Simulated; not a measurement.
# CoMo under changes of volume

One of the cells (13.157 Å³/atom); the others are scaled copies at fixed shape and fractional positions:

```xyz
2
Lattice="2.6949 0.0000 0.0000 -1.3475 2.3339 0.0000 0.0000 0.0000 4.1836" Properties=species:S:1:pos:R:3 pbc="T T T"
Mo    0.0000    1.5559    0.0000
Co    1.3475    0.7780    2.0918
```

The cell comes from a database or a generator and needn't be the stable form of this composition.

```yaml
Program: an electronic-structure code
Functional: r2SCAN
Potentials_or_basis: built-in PAW
Cutoff: "500 eV (not typed: the program's choice for these potentials)"
k_mesh: 11 × 11 × 7
Occupations: fermi-dirac, width 0.05 eV
Spin: collinear spin, ferromagnetic start
Starting_moments: "[1.0, 2.0] μB"
```

```csv
volume (Å³/atom),energy over the lowest point (meV/atom),pressure (GPa),moment (μB per cell)
12.367,31.14,15.3,0.76
12.630,11.37,9.1,0.78
12.894,?,?,?
13.157,0.00,-1.3,0.86
13.420,6.05,-5.1,0.97
13.683,17.51,-8.4,1.11
13.946,33.80,-11.4,1.24
```

Problem. What does the run at 12.894 Å³/atom give?

Solution. Energy over the lowest point 1.33 meV/atom; pressure 3.6 GPa; moment 0.81 μB per cell.

Worked out: A Birch-Murnaghan fit of order 3 (a polynomial in V^(-2/3)) to the other rows has its minimum at 13.07 Å³/atom with B0 = V·E''(V) = 226 GPa (rough, since the energies scatter) at fixed shape and positions, which overstates the stiffness. It gives 1.46 meV/atom at 12.894 Å³/atom, against the run's 1.33, and -dE/dV = 3.2 GPa, against 3.6. A parabola through the other rows of the moment, of slope 0.196 μB per Å³/atom there, gives 0.81 μB, against the run's 0.81.

Energies are extrapolated to zero smearing.

Caveats: the magnetic or orbital state may not be the lowest; the PAW data sets come from PBE, with cores solved anew for the run's functional, which leaves a small shift of forces and pressure; the starting moments weren't kept (some runs).

Time and hardware: 7 timed runs behind this (r2SCAN single point; inputs of 2 atoms) took 17 to 43 s of wall time each (median 21 s), on 2 threads of Arm Neoverse V1. Launch command: `dft run input.yaml --threads 2 --pin off --max-ram 5632MiB --backend cpu --events-out ev --progress --plain --runs-dir out`. The hosts were shared, and the program was a development build.
